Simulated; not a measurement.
# SrTiO3: response to strain, part 2 of 2

Aim: deform SrTiO3 (zz strain of +1 %) and compute stress, forces and field gradients with LAPW, PAW and all-electron datasets made for the crystal.

DFT PBE; a database cell (COD). «Crystal datasets» are all-electron PAW datasets made for this crystal. The steps go on from the part before.

## (5) All-electron PAW on datasets made for the crystal

The input, input.yaml:

```yaml
crystal:
  lattice:
    - [3.905, 0.0, 0.0]
    - [0.0, 3.905, 0.0]
    - [0.0, 0.0, 3.94405]
  atoms:
    - { symbol: Sr, position: [0.0, 0.0, 0.0] }
    - { symbol: Ti, position: [0.5, 0.5, 0.5] }
    - { symbol: O, position: [0.0, 0.5, 0.5] }
    - { symbol: O, position: [0.5, 0.0, 0.5] }
    - { symbol: O, position: [0.5, 0.5, 0.0] }
kpoints:
  mp_grid: { grid: [7, 7, 7] }
scf:
  occupations: { method: fermi_dirac, width: 0.05 }
hamiltonian:
  xc: pbe
  pseudopotentials: { kind: all_electron, datasets: crystal }
output:
  forces: true
  stress: true
  eigenvalues: true
  efg: { contact_densities: true }
```

Launch:

```
$ dft run input.yaml --threads 2 --pin off --max-ram 6144MiB --backend cpu --events-out ev --progress --plain --runs-dir out
```

The program printed:

```text
hamiltonian.pseudopotentials.datasets: crystal makes datasets for this crystal and solves the spheres of its atoms anew in each pass: cutoff 540.0 eV, the density's 2160.0 eV; for an error of 0.50 meV an atom under PBE, 2.5 meV for the cell; an energy difference from a run of another recipe may be off by several times the error for the cell, under r2SCAN by more, where some 0.1 meV an atom stays at smaller errors; O in spheres of 0.900 Å, 6 of its electrons in bands; Ti in spheres of 1.048 Å, 12 of its electrons in bands; Sr in spheres of 1.376 Å, 10 of its electrons in bands
Sr: output.efg is read without spin–orbit coupling, which moves field gradients at and beside such atoms by some per cent and up to a factor of two; PAW files take it under magnetization.noncollinear and magnetization.spin_orbit
Engine: dft
Pseudopotentials: kind: all_electron
Pseudopotential: Sr, paw, valence charge 10, recommended cutoff 540 eV (normal), Koelling and Harmon's equation, gaussian nucleus
Pseudopotential: Ti, paw, valence charge 12, recommended cutoff 540 eV (normal), Koelling and Harmon's equation, gaussian nucleus
Pseudopotential: O, paw, valence charge 6, recommended cutoff 540 eV (normal), Koelling and Harmon's equation, gaussian nucleus
Functional definition: PBE
  parameter kappa = 0.804
  parameter beta = 0.06672455060314922
  exchange = pbe_x(kappa = kappa, mu = beta*pi^2/3)
  correlation = pbe_c(beta = beta)
Crystal: 5 atoms, lattice volume = 60.143 Å³
Basis set: ecut = 540 eV, 1743 PW (Γ), exchange–correlation on 60×60×60 points (8 copies of the dense FFT grid, shifted against one another)
Bands: 25, of which v1, the nominal top of the filled ones, is band 20 counted from 1 (19 counted from 0)
Symmetry: 16 space group operations
Space group: P4/mmm (ITA 123), of the structure as read, at distance tolerance 3.9e-5 Å
k-points: 40 of 343
Non-local potential: Sr, projectors of the file, l = 0: 2, l = 1: 2, l = 2: 2
Non-local potential: Ti, projectors of the file, l = 0: 2, l = 1: 2, l = 2: 2
Non-local potential: O, projectors of the file, l = 0: 1, l = 1: 2
PAW form: soft (Blöchl's): semilocal exchange-correlation on the pseudo side does not see the compensation charge
PAW one-centre angular grid: Sr, 110 points (default); XC on its mesh's 1893 points in the sphere
PAW one-centre angular grid: Ti, 590 points (default); XC on its mesh's 1861 points in the sphere
PAW one-centre angular grid: O, 110 points (default); XC on its mesh's 1909 points in the sphere
Initial density: superposition of atomic densities (neutral atoms: chi_scale 0, normalization atom)
Initial wavefunctions: pseudopotential atomic-orbital guess
Functional: x = pbe(κ = 0.804, μ = 0.2195149727645171), c = pbe(β = 0.06672455060314922)
iter 1 solved again at ethr=6.40e-2 eV; its pass at ethr=1.00e-1 eV (dr2=2.56e1 eV) is discarded
SCF iter   1: F=—  HF=-115911.986993 eV  |F-HF|=—  |Δ(HF+E_count)|=         —  Δρ=2.03e-1  dr2=2.53e1  ethr=6.40e-2  ⟨swp⟩=2.1  Hψ=4886  notcnv=0
preconditioner: auto → Resta (q_TF=auto, 2.549 Å⁻¹)  ε∞=3.3  [insulator: Δε(μ)=6.043 eV  Ē_g=19.379 eV  σ=0.050 eV  W_gap=1.00  n_scr=18 (ndim 8)  ℏωp=29.5 eV  f_vac=0.000  D(μ)=0.00/eV (n_scr^D=0)  ε∞_Penn≈3.3]
SCF iter   2: F=—  HF=-115906.510697 eV  |F-HF|=—  |Δ(HF+E_count)|=    5.48e0  Δρ=9.78e-2  dr2=3.91e0  ethr=6.33e-2  ⟨swp⟩=4.7  Hψ=2789  notcnv=1  defer=2
SCF iter   3: F=—  HF=-115905.950779 eV  |F-HF|=—  |Δ(HF+E_count)|=   5.60e-1  Δρ=3.14e-2  dr2=6.04e-1  ethr=9.77e-3  ⟨swp⟩=3.1  Hψ=2336  notcnv=0  defer=8
SCF iter   4: F=—  HF=-115905.935329 eV  |F-HF|=—  |Δ(HF+E_count)|=   1.55e-2  Δρ=2.70e-2  dr2=4.87e-1  ethr=1.51e-3  ⟨swp⟩=4.2  Hψ=2619  notcnv=0  defer=1
SCF iter   5: F=—  HF=-115905.871826 eV  |F-HF|=—  |Δ(HF+E_count)|=   6.35e-2  Δρ=1.22e-2  dr2=1.08e-1  ethr=1.22e-3  ⟨swp⟩=2.1  Hψ=2371  notcnv=0  defer=7
iter 6 solved again at ethr=1.66e-5 eV; its pass at ethr=2.70e-4 eV (dr2=6.66e-3 eV) is discarded
SCF iter   6: F=—  HF=-115905.858753 eV  |F-HF|=—  |Δ(HF+E_count)|=   1.31e-2  Δρ=3.14e-3  dr2=6.61e-3  ethr=1.66e-5  ⟨swp⟩=2.2  Hψ=6515  notcnv=0  defer=9
SCF iter   7: F=—  HF=-115905.858188 eV  |F-HF|=—  |Δ(HF+E_count)|=   5.65e-4  Δρ=1.95e-3  dr2=2.69e-3  ethr=1.65e-5  ⟨swp⟩=2.2  Hψ=1855  notcnv=0  defer=10
SCF iter   8: F=—  HF=-115905.857799 eV  |F-HF|=—  |Δ(HF+E_count)|=   3.89e-4  Δρ=8.37e-4  dr2=4.99e-4  ethr=6.72e-6  ⟨swp⟩=2.6  Hψ=2294  notcnv=0  defer=8
SCF iter   9: F=—  HF=-115905.857711 eV  |F-HF|=—  |Δ(HF+E_count)|=   8.85e-5  Δρ=1.74e-4  dr2=2.55e-5  ethr=1.25e-6  ⟨swp⟩=2.5  Hψ=1866  notcnv=0  defer=1
SCF iter  10: F=—  HF=-115905.857942 eV  |F-HF|=—  |Δ(HF+E_count)|=   2.31e-4  Δρ=2.91e-5  dr2=4.29e-7  ethr=6.37e-8  ⟨swp⟩=3.2  Hψ=2109  notcnv=0
SCF iter  11: F=-115905.857942 eV  HF=-115905.857942 eV  |F-HF|=6.45e-9  |Δ(HF+E_count)|=   1.28e-7  Δρ=6.44e-6  dr2=1.93e-8  ethr=1.07e-9  ⟨swp⟩=3.2  Hψ=2260  notcnv=0
SCF 1 converged in 11 iterations: F = -115905.857938 eV  dr2 = 1.93e-8
  Residual-converged pass: ⟨swp⟩=4.2  Hψ=2986  notcnv=0  max |occ|·‖R‖ = 6.6e-6 eV (tolerance 6.7e-6 eV)  dr2=2.04e-8  dr2_onsite=4.63e-9  max |Δocc| = 2.4e-12
SCF converged after 11 iterations
Free energy (F): -115905.857938 eV
Harris-Foulkes:  -115905.857938 eV  (|F-HF|=6.45e-9)
Internal energy: -115905.857938 eV  (E = F + TS)
E sigma→0 (E₀):  -115905.857938 eV
Past the cutoff: the bands carry plane waves up to 1.75 times it, of which those up to 1.5 times it add -0.000438 eV an atom, each by itself; the spheres take 0.000060 eV an atom off the energy for waves past 1.75 times it
By the cutoff:   a pressure is off by up to 0.005 GPa (1.2 times the spheres' own share and the shells' term, over an atom's volume, and 0.004 GPa: a bound that held against runs at twice the plane waves)
Past the cutoffs: a stress includes 0.0021 GPa for waves and charges beyond them, in addition to the slope of what the spheres take
In the spheres:  the bands' charges fall short by 5.1e-7 e at most (sound up to 1e-3)
Fermi energy:    11.756868 eV
--- Per-component energies (eV) ---
  The terms above E_closure are by the made datasets' own strengths, without shells solved beside the bands.
--- Forces (eV/Å), atoms counted from 1 ---
  atom   1  Sr    -0.00000000     0.00000000     0.00000000
  atom   2  Ti     0.00000000     0.00000000     0.00000000
  atom   3  O      0.00000000    -0.00000000     0.00000000
  atom   4  O      0.00000000     0.00000000     0.00000000
  atom   5  O      0.00000000    -0.00000000     0.00000000
  max |Σ_I F_I| component: 2.60e-29 eV/Å
--- Stress (GPa, compression-positive) ---
        3.241872       0.000000       0.000000
        0.000000       3.241872       0.000000
        0.000000       0.000000       0.997750
  P = ⅓ Tr σ = 2.4938 GPa (24.938 kbar)
--- PAW observables at the nuclei: V_zz in 10²¹ V/m², potentials from the cell's mean, atoms counted from 1 ---
  atom   1  Sr V_zz =    +0.136244   η = 0.0000   by run symmetry: allowed
            electrostatic potential = -5512.288735 V   contact ρ = 401132.040015 e/Å³
  atom   2  Ti V_zz =    +0.970154   η = 0.0000   by run symmetry: allowed
            electrostatic potential = -2528.714245 V   contact ρ = 56839.784116 e/Å³
  atom   3  O  V_zz =    +1.178156   η = 0.2860   by run symmetry: allowed
            electrostatic potential = -626.559889 V   contact ρ = 2157.679333 e/Å³
  atom   4  O  V_zz =    +1.178156   η = 0.2860   by run symmetry: allowed
            electrostatic potential = -626.559889 V   contact ρ = 2157.679321 e/Å³
  atom   5  O  V_zz =    +1.590427   η = 0.0000   by run symmetry: allowed
            electrostatic potential = -626.571901 V   contact ρ = 2157.629745 e/Å³
--- Band table (eV; the first three rows and the last of 40) ---
  k-point 0: bands = ["-45.6125", "-21.9183", "-21.8723", "-21.8723", "-21.8641", "-6.5553", "-5.6039", "-5.5579", "-3.9193", "-3.9058", "-3.9058", "7.9878", "8.0376", "8.0376", "9.6478", "9.6829", "9.6829", "10.4684", "10.4766", "10.4766", "12.6838", "12.6838"]
  k-point 1: bands = ["-45.6123", "-21.9466", "-21.8718", "-21.8718", "-21.8437", "-6.5727", "-5.5972", "-5.5548", "-3.8978", "-3.8978", "-3.7907", "7.7461", "8.0258", "8.0258", "9.4404", "9.4404", "9.4837", "9.8855", "10.3608", "10.3608", "12.7281", "13.1043"]
  k-point 2: bands = ["-45.6117", "-21.9896", "-21.8707", "-21.8707", "-21.8181", "-6.6657", "-5.5820", "-5.4409", "-3.8798", "-3.8798", "-3.5447", "7.1780", "8.0078", "8.0078", "8.9565", "8.9640", "8.9640", "9.1537", "10.2097", "10.2097", "12.7923", "13.8856"]
  k-point 39: bands = ["-45.6085", "-21.9357", "-21.9348", "-21.9188", "-21.8613", "-5.4278", "-5.2917", "-5.2779", "-4.1162", "-4.1041", "-3.9973", "6.3513", "6.7439", "6.8366", "7.0608", "7.1694", "7.2077", "10.6678", "10.6856", "10.7638", "15.1258", "15.1377"]
```

Wall time 16 s (2 threads of Intel Xeon Platinum 8375C at 2.90GHz (Ice Lake), shared host); peak memory 0.87 GiB.

Read from it: pressure 2.49 GPa; gap on the k mesh 1.92 eV (an odd mesh misses the zone boundary); Vzz Sr1 0.14 (η = 0.00), Ti2 0.97 (η = 0.00), O3 1.18 (η = 0.29), O5 1.59 (η = 0.00) (10²¹ V/m²).

## (6) Side by side

Stress (GPa, compression positive):

| method | xx | yy | zz | yz | xz | xy |
| --- | --- | --- | --- | --- | --- | --- |
| LAPW | 3.24 | 3.24 | 1.00 | 0.00 | 0.00 | 0.00 |
| PAW | 3.26 | 3.26 | 1.01 | 0.00 | 0.00 | 0.00 |
| crystal datasets | 3.24 | 3.24 | 1.00 | 0.00 | 0.00 | 0.00 |

```
          method  pressure (GPa)  gap on the k mesh (eV)  Vzz Sr1 (10²¹ V/m²)  Vzz Ti2 (10²¹ V/m²)  Vzz O3 (10²¹ V/m²)  SCF cycles, all passes
            LAPW            2.49                    1.92                    –                    –                   –                      13
             PAW            2.51                    1.93                 0.13                 1.00                1.26                       6
crystal datasets            2.49                    1.92                 0.14                 0.97                1.18                      11
```

## (7) Results

What follows sums up all 2 parts.

| quantity | value |
| --- | --- |
| pressure | LAPW 2.49, PAW 2.51, crystal datasets 2.49 GPa |
| largest shear or deviatoric stress (LAPW) | 1.50 GPa |

What this shows: The largest part of the stress beyond the pressure is 1.50 GPa in size, in the zz component; the atoms are carried along and not relaxed. No run of the undeformed cell stands beside it, so the pressure holds what the given cell had before the change. PAW: stress within 0.02 GPa of LAPW. Crystal datasets: stress within 0.01 GPa of LAPW.
